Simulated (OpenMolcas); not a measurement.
# Pt³⁺ among point charges: CASSCF and CASPT2 levels and susceptibility, part 2 of 2

Aim: the splitting of the states of Pt³⁺ in the field of 6 point charges, its lowest levels with spin-orbit coupling and its magnetic susceptibility.

OpenMolcas 26.06; ANO-RCC-VDZP, DKH2, active space 7 electrons in 5 orbitals (5d), orbitals: per spin and parity. Surroundings: 6 point charges of -1.7 e arranged as a tetragonal octahedron (D4h), 2.24 Å from the ion, with the axial distance 2.195 Å.

### Step 6. CASPT2: IPEA 0.25, imaginary shift 0.1 (closed shells correlated: 5s 5p)

Contents of a.inp:

```
>>> COPY JOB001 $Project.JobIph
&CASPT2
Multistate=10 1 2 3 4 5 6 7 8 9 10
NoMult
Frozen=14 16
IPEA=0.25
Imaginary=0.1
MaxIter=60
WThr=0.0 0.3 0.05
PrWF=0.5
NoMix
>>> COPY JOB002 $Project.JobIph
&CASPT2
Multistate=40 1 2 3 4 5 6 7 8 9 10 11 12 13 14 15 16 17 18 19 20 21 22
23 24 25 26 27 28 29 30 31 32 33 34 35 36 37 38 39 40
NoMult
Frozen=14 16
IPEA=0.25
Imaginary=0.1
MaxIter=60
WThr=0.0 0.3 0.05
PrWF=0.5
NoMix
```

Output, cut to the lines that bear on the results:

```text
[...]
      Active orbitals                            5   0
[...]
      E2 (Variational):          -0.2464179392
      Total energy:          -18401.4771779960
[...]
::    CASPT2 Root  1     Total energy: -18401.47717800
::    CASPT2 Root  2     Total energy: -18401.47717798
[...]
::    CASPT2 Root 27     Total energy: -18401.35428867
::    CASPT2 Root 28     Total energy: -18401.35530501
::    CASPT2 Root 29     Total energy: -18401.32834555
::    CASPT2 Root 30     Total energy: -18401.32834556
```

This run: 2.4 s of run time, 1 thread of Intel Xeon 6975P-C (Granite Rapids), shared host.

SS-CASPT2: lowest energy less the reference's lowest, -0.2464 hartree; reference weights 0.942 to 0.951.

Spin-free states, with their symmetry labels:

```
state  degeneracy  E (cm-1)  free-ion L (%)
   4E           2         0          F (98)
  4A2           1       286          F (98)
   4E           2      5589         F (100)
  4B2           1      6160         F (100)
  2B1           1     10293          G (55)
  2A1           1     11084          G (56)
  4B1           1     12673         F (100)
   2E           2     14564          G (66)
  2B2           1     14886          G (79)
  2A2           1     15071          G (66)
   2E           2     15245          G (84)
  4A2           1     15765          P (98)
   4E           2     16680          P (98)
   2E           2     17696          P (67)
  2A2           1     18276          P (62)
  2A1           1     18499         G (100)
   2E           2     21554          H (69)
  2B2           1     21716          H (67)
   2E           2     22394          H (74)
  2A2           1     22459          H (74)
  2B1           1     23378          H (60)
  2A1           1     23658          H (64)
  2B2           1     25299          D (72)
   2E           2     25677          D (70)
```

With spin-orbit coupling:

```json
{"E (cm-1)": "0", "Degeneracy": "2", "Label": "E1/2", "2S+1": "4", "g": "4.16 4.16 6.26"}
{"E (cm-1)": "890", "Degeneracy": "2", "Label": "E1/2", "2S+1": "4", "g": "1.46 1.46 5.53"}
{"E (cm-1)": "950", "Degeneracy": "2", "Label": "E3/2", "2S+1": "4", "g": "1.01 4.99 4.99"}
{"E (cm-1)": "3080", "Degeneracy": "2", "Label": "E3/2", "2S+1": "4", "g": "2.88 4.48 4.48"}
{"E (cm-1)": "3110", "Degeneracy": "2", "Label": "E1/2", "2S+1": "4", "g": "0.71 0.71 6.78"}
{"E (cm-1)": "10850", "Degeneracy": "2", "Label": "E3/2", "2S+1": "4", "g": "0.78 0.78 2.34"}
{"E (cm-1)": "11260", "Degeneracy": "2", "Label": "E3/2", "2S+1": "4", "g": "0.06 0.06 2.89"}
{"E (cm-1)": "11330", "Degeneracy": "2", "Label": "E1/2", "2S+1": "4", "g": "1.89 1.94 1.94"}
{"E (cm-1)": "13440", "Degeneracy": "2", "Label": "E3/2", "2S+1": "4", "g": "0.56 0.95 0.95"}
{"E (cm-1)": "13580", "Degeneracy": "2", "Label": "E1/2", "2S+1": "4", "g": "0.44 1.85 1.85"}
{"E (cm-1)": "13860", "Degeneracy": "2", "Label": "E1/2", "2S+1": "4", "g": "2.47 2.99 2.99"}
{"E (cm-1)": "14860", "Degeneracy": "2", "Label": "E3/2", "2S+1": "4", "g": "0.15 0.15 1.28"}
{"E (cm-1)": "16140", "Degeneracy": "2", "Label": "E1/2", "2S+1": "4", "g": "0.04 0.48 0.48"}
{"E (cm-1)": "16140", "Degeneracy": "2", "Label": "E3/2", "2S+1": "4", "g": "0.40 0.40 0.72"}
{"E (cm-1)": "19220", "Degeneracy": "2", "Label": "E3/2", "2S+1": "2", "g": "0.85 0.85 4.43"}
{"E (cm-1)": "19630", "Degeneracy": "2", "Label": "E1/2", "2S+1": "2", "g": "1.26 3.08 3.08"}
{"E (cm-1)": "20400", "Degeneracy": "2", "Label": "E3/2", "2S+1": "2", "g": "1.41 1.41 2.44"}
{"E (cm-1)": "20840", "Degeneracy": "2", "Label": "E1/2", "2S+1": "2", "g": "1.10 1.69 1.69"}
{"E (cm-1)": "20860", "Degeneracy": "2", "Label": "E3/2", "2S+1": "4", "g": "1.47 1.47 2.59"}
{"E (cm-1)": "22200", "Degeneracy": "2", "Label": "E3/2", "2S+1": "4", "g": "0.37 0.90 0.90"}
{"E (cm-1)": "22430", "Degeneracy": "2", "Label": "E1/2", "2S+1": "4", "g": "1.00 1.00 2.16"}
{"E (cm-1)": "23080", "Degeneracy": "2", "Label": "E1/2", "2S+1": "2", "g": "1.90 2.55 2.55"}
{"E (cm-1)": "23540", "Degeneracy": "2", "Label": "E1/2", "2S+1": "4", "g": "1.41 1.84 1.84"}
{"E (cm-1)": "23810", "Degeneracy": "2", "Label": "E3/2", "2S+1": "4", "g": "0.95 0.95 4.48"}
```

Powder χT (cm³ K/mol): 2.32 at 2 K, 2.33 at 5 K, 2.35 at 10 K, 2.39 at 20 K, 2.51 at 50 K, 2.71 at 100 K, 2.92 at 150 K, 3.11 at 200 K, 3.31 at 250 K, 3.49 at 300 K.

### Step 7. The methods side by side

A. CASSCF
B. SS-CASPT2, IPEA 0.25, imaginary shift 0.1 (closed shells correlated: 5s 5p)

```
method  ground state  first state of that spin (cm-1)  first gap with spin-orbit (cm-1)  χT at 300 K
     A            4E                        4A2 270.4                             870.3         3.54
     B            4E                        4A2 286.4                             891.5         3.49
```

### Step 8. What came out

This closing draws on all 2 parts.

| quantity | value |
| --- | --- |
| method | SS-CASPT2, IPEA 0.25, imaginary shift 0.1 (closed shells correlated: 5s 5p) |
| spin-free ground state | 4E, 2-fold in its orbital part |
| first state of the same spin within the active space | 4A2 at 286 cm⁻¹ |
| lowest level | 2-fold E1/2, g = 4.16, 4.16, 6.26 |
| next level | 891.5 cm⁻¹ |
| χT at 300 K | 3.49 cm³ K/mol |
| effective moment at 300 K | 5.28 μB |

Cost by method:

```
                                              method  time of its own steps  time with the reference
                                           A. CASSCF                  6.8 s                    6.8 s
B. SS-CASPT2, IPEA 0.25, imaginary shift 0.1, +5s 5p                  2.4 s                    9.2 s
```

Times are of one thread on a shared host.

**Reading.** The spin-free ground state (4E) comes to 98 % from free-ion F terms and keeps the highest spin of the shell. χT at 300 K is 3.49, against 1.88 cm³ K/mol for the spin alone, so orbital moment adds to it. An active space of the d shell alone favours high spin; real ions in strong fields can be low spin. The field of point charges can differ much from that of real complexes. With metal d orbitals alone active, the gaps between spin states are rough; where two lie within a few thousand cm-1, their order is open. This is an electrostatic model: the charges have no orbitals.
